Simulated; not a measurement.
# The cluster ZrSi₆− (doublet): inputs that go wrong

2 inputs were typed for the cluster ZrSi₆− (doublet). Each is run as it stands; the log then has to tell whether the result can be used.

The runs use an electronic-structure code, Gaussian basis; the settings change from run to run.

5 further runs of the same task are left out: 2 that didn't finish, 3 set aside as unsound or not needed. Runs told in other sessions of the task aren't counted.

**1. The geometry**

An earlier B3LYP-D4/def2-SVPD relaxation fixed the geometry. Zr takes a core potential in def2 sets; no spin-orbit term is included.

7 atoms, charge -1, spin multiplicity 2.

Atoms are counted from 1 here; the program's logs count them from 0.

Bond lengths: Zr1–Si2 3.261 Å, Zr1–Si3 2.583 Å, Zr1–Si4 2.752 Å, Zr1–Si5 2.587 Å, Zr1–Si6 2.764 Å, Zr1–Si7 3.019 Å, Si2–Si3 2.587 Å, Si2–Si5 2.590 Å, Si2–Si7 2.623 Å, Si3–Si4 2.491 Å, Si4–Si7 2.416 Å, Si5–Si6 2.483 Å, Si6–Si7 2.414 Å. Angles: Si2–Zr1–Si3 51.0°, Si2–Zr1–Si4 52.6°, Si2–Zr1–Si5 51.0°, Si2–Zr1–Si6 52.5°, Si2–Zr1–Si7 49.2°, Si3–Zr1–Si4 55.6°, Si3–Zr1–Si5 63.6°, Si3–Zr1–Si6 100.7°, Si3–Zr1–Si7 91.3°, Si4–Zr1–Si5 101.0°, Si4–Zr1–Si6 91.7°, Si4–Zr1–Si7 49.2°, Si5–Zr1–Si6 55.2°, Si5–Zr1–Si7 91.1°, Si6–Zr1–Si7 49.1°, Zr1–Si2–Si3 50.8°, Zr1–Si2–Si5 50.9°, Zr1–Si2–Si7 60.6° and more.

**2. Attempt 1**

in.yaml reads:

```yaml
crystal:
  periodic: [false, false, false]
  atoms:
    - {symbol: Zr, position_ang: [-0.605203, 1.379985, 0.789193]}
    - {symbol: Si, position_ang: [0.847307, -1.112420, -0.730955]}
    - {symbol: Si, position_ang: [1.114313, 1.428342, -1.137260]}
    - {symbol: Si, position_ang: [-1.094841, 0.459481, -1.757807]}
    - {symbol: Si, position_ang: [1.692290, 0.294234, 1.273318]}
    - {symbol: Si, position_ang: [-0.241854, -1.190929, 1.738310]}
    - {symbol: Si, position_ang: [-1.712023, -1.258693, -0.174800]}
basis:
  gaussian: {orbitals: def2-TZVPD}
total_charge: -1
magnetization: {spin_polarized: true, initial_magnetization: 1}
hamiltonian: {xc: {name: wB97M-V}}
scf: {omitted_lower_state_checks: [starts]}
output: {forces: true}
```

Started as:

```console
$ dft run in.yaml --threads 4 --pin off --events-out ev --progress --plain --max-ram 4787MiB
```

Log:

```text
Functional definition: wB97M-V
  name "wB97M-V"
  cite "Mardirossian & Head-Gordon, J. Chem. Phys. 144, 214110 (2016) doi:10.1063/1.4952647"
  cite "Becke, J. Chem. Phys. 107, 8554 (1997) doi:10.1063/1.475007"
  cite "Vydrov & Van Voorhis, J. Chem. Phys. 133, 244103 (2010) doi:10.1063/1.3521275"
  # Of w^i u^j: cxij and so on, Table III.
  parameter omega = 0.3/bohr
  parameter cx = 0.15
  parameter cx01 = 1.007
  parameter cx10 = 0.259
  parameter css00 = 0.443
  parameter css04 = -1.437
  parameter css10 = -4.535
  parameter css20 = -3.390
  parameter css43 = 4.278
  parameter cos00 = 1.000
  parameter cos10 = 1.358
  parameter cos20 = 2.924
  parameter cos21 = -8.812
  parameter cos60 = -1.390
  parameter cos61 = 9.142
  parameter b = 6.0
  parameter c = 0.01
  gx(w, u) = 1 - cx + cx01*u + cx10*w
  gss(w, u) = css00 + css04*u^4 + css10*w + css20*w^2 + css43*w^4*u^3
  gos(w, u) = cos00 + cos10*w + (cos20 + cos21*u)*w^2 + (cos60 + cos61*u)*w^6
  exchange = spin_sum(e_x_unif_sr(omega)*gx(b97_w, b97_u_x)) + cx*exact_x_sr(omega) + exact_x_lr(omega)
  correlation = spin_sum(e_c_pw_mod_same_spin*gss(b97_w, b97_u_same))
      + integral(e_c_pw_mod_opposite_spin*gos(b97_w_opposite, b97_u_opposite)) + vv10(b, c)
these checks for a lower state are left out or cut short: starts
2056 factors; their error is unknown
516 factors; integrals over basis functions are off by at most 1.3e-5 eV
the host lacks memory for fits, so the integrals are decomposed
1942 factors; integrals over basis functions are off by at most 7.8e-4 eV
516 factors; integrals over basis functions are off by at most 1.3e-5 eV
Error: with its mean field the run needs 5.82 GiB of memory, and 4.67 GiB are given
refused for memory
```

Wall time 4.9 s (4 threads of Arm Neoverse V1, shared host); peak memory 0.9 GiB.

**Diagnosis.** Its message: «with its mean field the run needs 5.82 GiB of memory, and 4.67 GiB are given» The run needs more memory than it was given. It asks for 5.82 GiB, and 4.67 GiB are there. What to do: raise the memory limit.

**3. Attempt 2**

in.yaml reads:

```yaml
crystal:
  periodic: [false, false, false]
  atoms:
    - {symbol: Zr, position_ang: [-0.605203, 1.379985, 0.789193]}
    - {symbol: Si, position_ang: [0.847307, -1.112420, -0.730955]}
    - {symbol: Si, position_ang: [1.114313, 1.428342, -1.137260]}
    - {symbol: Si, position_ang: [-1.094841, 0.459481, -1.757807]}
    - {symbol: Si, position_ang: [1.692290, 0.294234, 1.273318]}
    - {symbol: Si, position_ang: [-0.241854, -1.190929, 1.738310]}
    - {symbol: Si, position_ang: [-1.712023, -1.258693, -0.174800]}
basis:
  gaussian: {orbitals: def2-TZVPD, final_grid: {core_spheres: 1, valence_spheres: 1, degree: 5}}
total_charge: -1
magnetization: {spin_polarized: true, initial_magnetization: 1}
hamiltonian: {xc: {name: r2SCAN}}
scf: {lower_state_search: off}
output: {forces: true}
```

The command is unchanged.

Log:

```text
Functional definition: r2SCAN
  name "r2SCAN"
  cite "Furness, Kaplan, Ning, Perdew & Sun, J. Phys. Chem. Lett. 11, 8208 (2020) doi:10.1021/acs.jpclett.0c02405"
  cite "Furness, Kaplan, Ning, Perdew & Sun, J. Phys. Chem. Lett. 11, 9248 (2020) doi:10.1021/acs.jpclett.0c03077"
  parent r2scan
  parameter k0 = 0.174
  parameter k1 = 0.065
  parameter a1 = 4.9479
  exchange = r2scan_x(k0 = k0, k1 = k1, a1 = a1)
  correlation = r2scan_c
these checks for a lower state are left out or cut short: stability, starts, cluster_reference, orbital_swaps, neighbouring_geometries, increment
1971 factors; their error is unknown
mean field evaluation 1: about -48541.0978 eV, gradient 2.4e1 eV
mean field evaluation 2: about -48523.1121 eV, gradient 5.8e1 eV
mean field evaluation 4: about -48544.6736 eV, gradient 4.1e0 eV
mean field evaluation 8: about -48544.8139 eV, gradient 2.6e-1 eV
mean field evaluation 16: about -48503.6242 eV, gradient 4.2e-1 eV
mean field evaluation 32: about -48503.6291 eV, gradient 4.7e-3 eV
mean field -48503.62914146 eV, -1782.4754940079 hartree, gradient 2.5e-6 eV, S^2 0.816464; 0 other end points of the search recorded, 0 dependent functions left out
the calculation of the forces begins
reference -48503.62929630 eV, -1782.4754996982 hartree; 49, 48 occupied and 249, 250 virtual orbitals, 1971 factors
Total energy: -48503.62929630 eV, -1782.4754996982 hartree
Atom 0 at    -0.605203     1.379985     0.789193 Å, force     3.381085    -9.084173    -5.163149 eV/Å
Atom 1 at     0.847307    -1.112420    -0.730955 Å, force    -2.389224     2.602250     1.774555 eV/Å
Atom 2 at     1.114313     1.428342    -1.137260 Å, force    -2.036038    -1.185636     3.092184 eV/Å
Atom 3 at    -1.094841     0.459481    -1.757807 Å, force     1.097856    -0.911567     4.545092 eV/Å
Atom 4 at     1.692290     0.294234     1.273318 Å, force    -2.753802     0.964561    -1.701050 eV/Å
Atom 5 at    -0.241854    -1.190929     1.738310 Å, force    -0.891836     3.179973    -3.717252 eV/Å
Atom 6 at    -1.712023    -1.258693    -0.174800 Å, force     3.591960     4.434592     1.169619 eV/Å
Dipole moment:    -0.561750     1.162564     0.685492 e Å
Checks for a lower state left out: stability, starts, cluster_reference, orbital_swaps, neighbouring_geometries, increment
```

Wall time 33 s (4 threads of Arm Neoverse V1, shared host); peak memory 1.4 GiB.

Diagnosis: The run converged, but a converged run isn't a right one. The integration grid is far too coarse. Its energy carries the error of the grid. To mend it, drop final_grid and take the default grid.

**4. Summary**

```csv
attempt,level,ended,cause,time
1,wB97M-V/def2-TZVPD,refused,the run needs more memory than it was given,4.9 s
2,r2SCAN/def2-TZVPD,converged,the integration grid is far too coarse,33 s
```

**Reading.** 1 refused, 1 converged. The dangerous case is the input that converges on a wrong geometry, charge, spin, basis or grid: often only a look at the input shows it.
